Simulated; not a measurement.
# TiO2: response to strain, part 2 of 2

Aim: deform TiO2 (zz strain of +1 %) and compute stress, forces and field gradients with LAPW, PAW and all-electron datasets made for the crystal.

DFT LDA; a database cell (COD). «Crystal datasets» are all-electron PAW datasets made for this crystal. The steps go on from the part before.

## 5. Datasets made for this crystal

Input file input.yaml:

```yaml
crystal:
  lattice:
    - [4.594, 0.0, 0.0]
    - [0.0, 4.594, 0.0]
    - [0.0, 0.0, 2.98859]
  atoms:
    - { symbol: Ti, position: [0.0, 0.0, 0.0] }
    - { symbol: Ti, position: [0.5, 0.5, 0.5] }
    - { symbol: O, position: [0.306, 0.306, 0.0] }
    - { symbol: O, position: [0.194, 0.806, 0.5] }
    - { symbol: O, position: [0.694, 0.694, 0.0] }
    - { symbol: O, position: [0.806, 0.194, 0.5] }
kpoints:
  mp_grid: { grid: [7, 7, 10] }
scf:
  occupations: { method: fermi_dirac, width: 0.05 }
hamiltonian:
  xc: lda
  pseudopotentials: { kind: all_electron, datasets: crystal }
output:
  forces: true
  stress: true
  eigenvalues: true
  efg: { contact_densities: true }
```

On the command line:

```sh
$ dft run input.yaml --threads 2 --pin off --max-ram 8192MiB --backend cpu --events-out ev --progress --plain --runs-dir out
```

The program printed:

```text
hamiltonian.pseudopotentials.datasets: crystal makes datasets for this crystal and solves the spheres of its atoms anew in each pass: cutoff 460.0 eV, the density's 1840.0 eV; for an error of 0.50 meV an atom under PBE, 3.0 meV for the cell; an energy difference from a run of another recipe may be off by several times the error for the cell, under r2SCAN by more, where some 0.1 meV an atom stays at smaller errors; O in spheres of 0.910 Å, 6 of its electrons in bands; Ti in spheres of 1.042 Å, 12 of its electrons in bands
Engine: dft
Pseudopotentials: kind: all_electron
Pseudopotential: Ti, paw, valence charge 12, recommended cutoff 460 eV (normal), Koelling and Harmon's equation, gaussian nucleus
Pseudopotential: O, paw, valence charge 6, recommended cutoff 460 eV (normal), Koelling and Harmon's equation, gaussian nucleus
Functional definition: SPW92
  exchange = slater_x
  correlation = pw_c
Crystal: 6 atoms, lattice volume = 63.074 Å³
Basis set: ecut = 460 eV, 1431 PW (Γ)
Bands: 30, of which v1, the nominal top of the filled ones, is band 24 counted from 1 (23 counted from 0)
Symmetry: 16 space group operations
Space group: P42/mnm (ITA 136), of the structure as read, at distance tolerance 4.0e-5 Å
k-points: 60 of 490
Non-local potential: Ti, projectors of the file, l = 0: 2, l = 1: 2, l = 2: 2
Non-local potential: O, projectors of the file, l = 0: 1, l = 1: 2
PAW form: soft (Blöchl's): semilocal exchange-correlation on the pseudo side does not see the compensation charge
PAW one-centre angular grid: Ti, 590 points (default); XC on its mesh's 1859 points in the sphere
PAW one-centre angular grid: O, 110 points (default); XC on its mesh's 1913 points in the sphere
Initial density: superposition of atomic densities (neutral atoms: chi_scale 0, normalization atom)
Initial wavefunctions: pseudopotential atomic-orbital guess
Functional: x = slater, c = lda
iter 1 solved again at ethr=7.80e-2 eV; its pass at ethr=1.00e-1 eV (dr2=3.74e1 eV) is discarded
SCF iter   1: F=—  HF=-54530.744796 eV  |F-HF|=—  |Δ(HF+E_count)|=         —  Δρ=2.45e-1  dr2=3.73e1  ethr=7.80e-2  ⟨swp⟩=2.0  Hψ=8483  notcnv=0
preconditioner: auto → Resta (q_TF=auto, 2.607 Å⁻¹)  ε∞=3.7  [insulator: Δε(μ)=5.900 eV  Ē_g=18.814 eV  σ=0.050 eV  W_gap=1.00  n_scr=18 (ndim 8)  ℏωp=31.0 eV  f_vac=0.000  D(μ)=0.00/eV (n_scr^D=0)  ε∞_Penn≈3.7]
SCF iter   2: F=—  HF=-54522.869981 eV  |F-HF|=—  |Δ(HF+E_count)|=    7.87e0  Δρ=1.20e-1  dr2=5.52e0  ethr=7.78e-2  ⟨swp⟩=4.0  Hψ=5024  notcnv=0
SCF iter   3: F=—  HF=-54521.984321 eV  |F-HF|=—  |Δ(HF+E_count)|=   8.86e-1  Δρ=3.80e-2  dr2=8.54e-1  ethr=1.15e-2  ⟨swp⟩=3.6  Hψ=4450  notcnv=0
SCF iter   4: F=—  HF=-54522.031444 eV  |F-HF|=—  |Δ(HF+E_count)|=   4.71e-2  Δρ=4.92e-2  dr2=1.58e0  ethr=1.78e-3  ⟨swp⟩=4.0  Hψ=5312  notcnv=0
SCF iter   5: F=—  HF=-54521.885322 eV  |F-HF|=—  |Δ(HF+E_count)|=   1.46e-1  Δρ=3.17e-2  dr2=6.80e-1  ethr=1.78e-3  ⟨swp⟩=2.0  Hψ=3600  notcnv=0
iter 6 solved again at ethr=6.99e-6 eV; its pass at ethr=1.42e-3 eV (dr2=3.35e-3 eV) is discarded
SCF iter   6: F=—  HF=-54521.795273 eV  |F-HF|=—  |Δ(HF+E_count)|=   9.00e-2  Δρ=2.68e-3  dr2=3.39e-3  ethr=6.99e-6  ⟨swp⟩=2.8  Hψ=8777  notcnv=0
SCF iter   7: F=—  HF=-54521.794615 eV  |F-HF|=—  |Δ(HF+E_count)|=   6.57e-4  Δρ=1.94e-3  dr2=2.58e-3  ethr=6.99e-6  ⟨swp⟩=2.0  Hψ=3240  notcnv=0
SCF iter   8: F=—  HF=-54521.794116 eV  |F-HF|=—  |Δ(HF+E_count)|=   4.99e-4  Δρ=4.36e-4  dr2=1.54e-4  ethr=5.38e-6  ⟨swp⟩=2.6  Hψ=3338  notcnv=0  defer=1
SCF iter   9: F=—  HF=-54521.794117 eV  |F-HF|=—  |Δ(HF+E_count)|=   1.10e-6  Δρ=1.76e-4  dr2=1.75e-5  ethr=3.20e-7  ⟨swp⟩=4.0  Hψ=4091  notcnv=0
SCF iter  10: F=—  HF=-54521.794114 eV  |F-HF|=—  |Δ(HF+E_count)|=   2.88e-6  Δρ=1.56e-5  dr2=1.72e-7  ethr=3.64e-8  ⟨swp⟩=3.0  Hψ=3496  notcnv=0
SCF iter  11: F=-54521.794114 eV  HF=-54521.794115 eV  |F-HF|=6.58e-9  |Δ(HF+E_count)|=   4.43e-8  Δρ=4.20e-6  dr2=9.96e-9  ethr=3.58e-10  ⟨swp⟩=4.1  Hψ=4316  notcnv=0
SCF 1 converged in 11 iterations: F = -54521.794114 eV  dr2 = 9.96e-9
  Residual-converged pass: ⟨swp⟩=4.1  Hψ=4696  notcnv=0  max |occ|·‖R‖ = 6.6e-6 eV (tolerance 6.7e-6 eV)  dr2=7.86e-9  dr2_onsite=2.99e-9  max |Δocc| = 3.1e-13
SCF converged after 11 iterations
Free energy (F): -54521.794114 eV
Harris-Foulkes:  -54521.794114 eV  (|F-HF|=6.58e-9)
Internal energy: -54521.794114 eV  (E = F + TS)
E sigma→0 (E₀):  -54521.794114 eV
Past the cutoff: the bands carry plane waves up to 1.75 times it, of which those up to 1.5 times it add -0.000183 eV an atom, each by itself; the spheres take 0.000144 eV an atom off the energy for waves past 1.75 times it
By the cutoff:   a pressure is off by up to 0.007 GPa (1.2 times the spheres' own share and the shells' term, over an atom's volume, and 0.004 GPa: a bound that held against runs at twice the plane waves)
Past the cutoffs: a stress includes 0.0017 GPa for waves and charges beyond them, in addition to the slope of what the spheres take
In the spheres:  the bands' charges fall short by 2.3e-7 e at most (sound up to 1e-3)
Fermi energy:    9.766896 eV
--- Per-component energies (eV) ---
  The terms above E_closure are by the made datasets' own strengths, without shells solved beside the bands.
--- Forces (eV/Å), atoms counted from 1 ---
  atom   1  Ti    -0.00000000    -0.00000000     0.00000000
  atom   2  Ti     0.00000000     0.00000000     0.00000000
  atom   3  O     -0.03506875    -0.03506875     0.00000000
  atom   4  O      0.03506875    -0.03506875     0.00000000
  atom   5  O      0.03506875     0.03506875     0.00000000
  atom   6  O     -0.03506875     0.03506875     0.00000000
  max |Σ_I F_I| component: 6.94e-18 eV/Å
--- Stress (GPa, compression-positive) ---
       -8.221915       0.000000       0.000000
        0.000000      -8.221915       0.000000
        0.000000       0.000000     -14.590216
  P = ⅓ Tr σ = -10.3447 GPa (-103.447 kbar)
--- PAW observables at the nuclei: V_zz in 10²¹ V/m², potentials from the cell's mean, atoms counted from 1 ---
  atom   1  Ti V_zz =    -2.210211   η = 0.1070   by run symmetry: allowed
            electrostatic potential = -2523.426372 V   contact ρ = 56472.730006 e/Å³
  atom   2  Ti V_zz =    -2.210211   η = 0.1070   by run symmetry: allowed
            electrostatic potential = -2523.426372 V   contact ρ = 56472.730006 e/Å³
  atom   3  O  V_zz =    +1.974012   η = 0.9133   by run symmetry: allowed
            electrostatic potential = -622.037209 V   contact ρ = 2125.798869 e/Å³
  atom   4  O  V_zz =    +1.974012   η = 0.9133   by run symmetry: allowed
            electrostatic potential = -622.037209 V   contact ρ = 2125.798869 e/Å³
  atom   5  O  V_zz =    +1.974012   η = 0.9133   by run symmetry: allowed
            electrostatic potential = -622.037209 V   contact ρ = 2125.798869 e/Å³
  atom   6  O  V_zz =    +1.974012   η = 0.9133   by run symmetry: allowed
            electrostatic potential = -622.037209 V   contact ρ = 2125.798869 e/Å³
--- Band table (eV; the first three rows and the last of 60) ---
  k-point 0: bands = ["-47.3912", "-47.3736", "-24.0240", "-24.0240", "-23.8591", "-23.8591", "-23.8367", "-23.8014", "-9.0066", "-7.7995", "-7.0267", "-7.0267", "3.0931", "3.5359", "3.9439", "5.0296", "5.0296", "6.3580", "6.3580", "6.8536", "8.1694", "8.4678", "8.4678", "8.8991", "10.7004", "11.0210", "11.2039"]
  k-point 1: bands = ["-47.3872", "-47.3703", "-24.0132", "-24.0132", "-23.8784", "-23.8574", "-23.8574", "-23.8455", "-8.9007", "-7.7392", "-7.0774", "-7.0774", "3.2367", "3.6452", "4.0579", "4.9266", "4.9266", "6.5525", "6.5588", "6.5588", "7.7468", "8.2596", "8.2596", "8.8492", "10.9523", "11.1142", "11.1350"]
  k-point 2: bands = ["-47.3763", "-47.3620", "-23.9861", "-23.9841", "-23.9841", "-23.9594", "-23.8539", "-23.8539", "-8.6108", "-7.5909", "-7.2094", "-7.2094", "3.6303", "3.9349", "4.3943", "4.8037", "4.8037", "5.8797", "6.8762", "6.9372", "6.9372", "7.7446", "7.7446", "8.6269", "11.0315", "11.2827", "11.4101"]
  k-point 59: bands = ["-47.3439", "-47.3439", "-24.2540", "-24.2523", "-23.8835", "-23.8813", "-23.8720", "-23.8717", "-7.7145", "-7.6451", "-7.3951", "-7.3231", "3.9628", "4.1499", "4.3316", "4.4680", "5.3207", "5.4521", "6.2486", "6.2534", "7.5587", "7.6043", "8.1441", "8.2086", "11.1829", "11.4064", "11.9286"]
```

It took 19 s on 2 threads of Arm Neoverse V1, shared host; peak memory 0.88 GiB.

Result: pressure -10.34 GPa; gap on the k mesh 1.80 eV; largest force 0.050 eV/Å; Vzz Ti1 -2.21 (η = 0.11), O3 1.97 (η = 0.91) (10²¹ V/m²).

## 6. Side by side

Stress (GPa, compression positive):

```csv
method,xx,yy,zz,yz,xz,xy
LAPW,-8.22,-8.22,-14.59,0.00,0.00,0.00
PAW,-8.40,-8.40,-14.86,0.00,0.00,0.00
crystal datasets,-8.22,-8.22,-14.59,0.00,0.00,0.00
```

Forces (eV/Å):

```csv
atom,LAPW x,LAPW y,LAPW z,PAW x,PAW y,PAW z,crystal datasets x,crystal datasets y,crystal datasets z
Ti1,0.000,0.000,0.000,0.000,0.000,0.000,0.000,0.000,0.000
Ti2,0.000,0.000,0.000,0.000,0.000,0.000,0.000,0.000,0.000
O3,-0.035,-0.035,0.000,-0.032,-0.032,0.000,-0.035,-0.035,0.000
O4,0.035,-0.035,0.000,0.032,-0.032,0.000,0.035,-0.035,0.000
O5,0.035,0.035,0.000,0.032,0.032,0.000,0.035,0.035,0.000
O6,-0.035,0.035,0.000,-0.032,0.032,0.000,-0.035,0.035,0.000
```

| method | pressure (GPa) | gap on the k mesh (eV) | largest force (eV/Å) | Vzz Ti1 (10²¹ V/m²) | Vzz O3 (10²¹ V/m²) | SCF cycles, all passes |
| --- | --- | --- | --- | --- | --- | --- |
| LAPW | -10.35 | 1.80 | 0.049 | – | – | 12 |
| PAW | -10.55 | 1.80 | 0.045 | -2.27 | 2.05 | 7 |
| crystal datasets | -10.34 | 1.80 | 0.050 | -2.21 | 1.97 | 11 |

## 7. What came out

The summary covers parts 1 to 2.

| quantity | value |
| --- | --- |
| pressure | LAPW -10.35, PAW -10.55, crystal datasets -10.34 GPa |
| largest shear or deviatoric stress (LAPW) | 4.25 GPa |

**Reading.** The largest part of the stress beyond the pressure is 4.25 GPa in size, in the zz component; the atoms are carried along and not relaxed. No run of the undeformed cell stands beside it, so the pressure holds what the given cell had before the change. Crystal datasets: stress within 0.01 GPa of LAPW, forces within 1 meV/Å.
